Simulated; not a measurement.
A first try at a fixed-spin-moment curve of LiFeN, space group P-6m2, using the program's Python interface.

Script `fsm_lifen.py`:
```python
import dft as az

XC = "pbe"
ECUT = 510

lattice = az.Lattice.of(
    (3.1006, 0.0, 0.0),
    (-1.5503, 2.685199, 0.0),
    (0.0, 0.0, 4.145339),
)
sites = [
    ("Li", (1 / 3, 2 / 3, 0.0)),
    ("Fe", (2 / 3, 1 / 3, 0.5)),
    ("N", (1 / 3, 2 / 3, 0.5)),
]
cell = az.Crystal(lattice=lattice)
for symbol, position in sites:
    cell = cell.atom(symbol, position)

job = cell.calculation()
job = job.functional(XC)
job = job.pseudopotentials("paw")
job = job.basis(ECUT)
job = job.kpoints(4, 4)
job = job.occupations(az.OccupationsMethod.GAUSSIAN, width=50 * az.meV)
rows = []
for total in [0.0, 1.1, 2.1, 3.2, 4.2]:
    summary = job.spin("collinear", total=total, lock="hard").run(threads=1).report
    up, down = summary["spin_fermi_energies_ev"]
    rows.append((total, summary["free_energy_ev"], up - down, summary["absolute_magnetization_mub"]))
reference = rows[0][1]
rows = [(m, 1000 * (e - reference), split, size) for m, e, split, size in rows]
for row in rows:
    print("; ".join(f"{name} = {round(v, 4) if isinstance(v, float) else v}" for name, v in zip(["total muB", "F - F(0) meV", "EF up - down eV", "absolute muB"], row)))
best = min(rows, key=lambda row: row[1])
print(f"lowest at {best[0]} muB per cell, {best[1]:.1f} meV against the first point")
```

`python fsm_lifen.py` gives:
```text
Traceback (most recent call last):
  File "fsm_lifen.py", line 24, in <module>
    job = job.kpoints(4, 4)
  ...
dft.errors.InputError: .kpoints: what is read by position is the divisions, one whole number for all three axes or three, or the one word "gamma", got (4, 4). The rest is named: spacing=, density=, length=, shift= (mesh steps: half a step is 0.5), center=, and points= for k-points listed one by one  [kpoints.mp_grid.grid]
```
(Library frames cut from the traceback.)

What is wrong, and how is it mended?

The fault: the mesh has two divisions, not one or three. Mended:

```diff
--- before
+++ after
@@ -4,2 +4,3 @@
 ECUT = 510
+MESH = (12, 12, 8)
 
@@ -23,3 +24,3 @@
 job = job.basis(ECUT)
-job = job.kpoints(4, 4)
+job = job.kpoints(*MESH)
 job = job.occupations(az.OccupationsMethod.GAUSSIAN, width=50 * az.meV)
```

With that change:

Running `python fsm_lifen.py` prints:
```text
RunWarning: this spin-polarised run has no starting moment large enough to seed its density, and nothing else in its deck makes the two spin channels differ, so an SCF from that start keeps the magnetisation at zero until it first converges, unless a state found ahead of a linear-response series gives it moments [...]
DeckWarning: where an SCF of this run starts from atoms to list the orders of its open shells, Li (site 0, from 0) starts with 1.00 μB on its 2s shell, in the place of the 1.07 μB that the deck gives it: its open shells can hold no more by Hund's first rule. To start from spheres of the given moment, type scf.initial_density.shell_occupations: []
total muB = 0.0; F - F(0) meV = 0.0; EF up - down eV = 0.0; absolute muB = 0.0
total muB = 1.1; F - F(0) meV = 57.4975; EF up - down eV = 0.2829; absolute muB = 1.138
total muB = 2.1; F - F(0) meV = 227.45; EF up - down eV = 0.2894; absolute muB = 2.1681
total muB = 3.2; F - F(0) meV = 561.0144; EF up - down eV = 1.2567; absolute muB = 3.2643
total muB = 4.2; F - F(0) meV = 1538.4944; EF up - down eV = 2.5493; absolute muB = 4.2
lowest at 0.0 muB per cell, 0.0 meV against the first point
```
(Warnings from the package without file and line, shortened, repeats left out.)

The structure comes from a database of computed cells and needn't be a stable or known phase. Only points where the Fermi levels of the two spins meet (minima, maxima and zero moment) are free solutions; a shallow minimum can lie between the points. Finished in 81 s on 1 thread of Arm Neoverse V2, with other jobs on the host, peak memory 0.55 GiB.
